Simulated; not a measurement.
# ZnNi under changes of volume

One of the cells (12.190 Å³/atom); the others are scaled copies at fixed shape and fractional positions:

```xyz
2
Lattice="2.7542 0.0000 0.0000 0.0000 2.7542 0.0000 0.0000 0.0000 3.2140" Properties=species:S:1:pos:R:3 pbc="T T T"
Zn    1.3771    1.3771    1.6070
Ni    0.0000    0.0000    0.0000
```

```yaml
Program: an electronic-structure code
Functional: PBEsol
Dispersion: D3(BJ)-ATM
Potentials_or_basis: built-in PAW
Cutoff: "420 eV (not typed: the program's choice for these potentials)"
k_mesh: 10 × 10 × 8
Occupations: fermi-dirac, width 0.1 eV
Spin: collinear spin, ferromagnetic start
Starting_moments: "[0.0, 1.0] μB"
Hubbard_terms: Ni d U = 5.3 eV
```

```csv
volume (Å³/atom),energy over the lowest point (meV/atom),pressure (GPa)
11.459,0.00,-6.0
11.702,11.70,-9.2
11.946,27.87,-11.9
12.190,47.91,-14.3
12.434,71.30,-16.3
12.678,97.59,-18.1
12.921,?,?
```

Task: What does the run at 12.921 Å³/atom give?

Result: Energy over the lowest point 126.31 meV/atom; pressure -19.5 GPa.

Worked out: A Birch-Murnaghan fit of order 3 (a polynomial in V^(-2/3)) to the other rows has no minimum within the range. 

Energies are extrapolated to zero smearing.

Caveats: the magnetic or orbital state may not be the lowest; pairwise dispersion overbinds metals, which lowers pressure and volume; the PAW data sets come from PBE, with cores solved anew for the run's functional, which leaves a small shift of forces and pressure; the U is typed as a test and isn't derived for this compound; the starting moments weren't kept.

Cost: 7 timed runs behind this (inputs of 2 atoms) needed 11 to 13 s of wall time each (median 11 s), on one thread of Arm Neoverse V2. Launch command: `dft run input.yaml --threads 1 --pin off --max-ram 2560MiB --backend cpu --events-out ev --progress --plain --runs-dir out`. The hosts were shared, and the program was a development build.
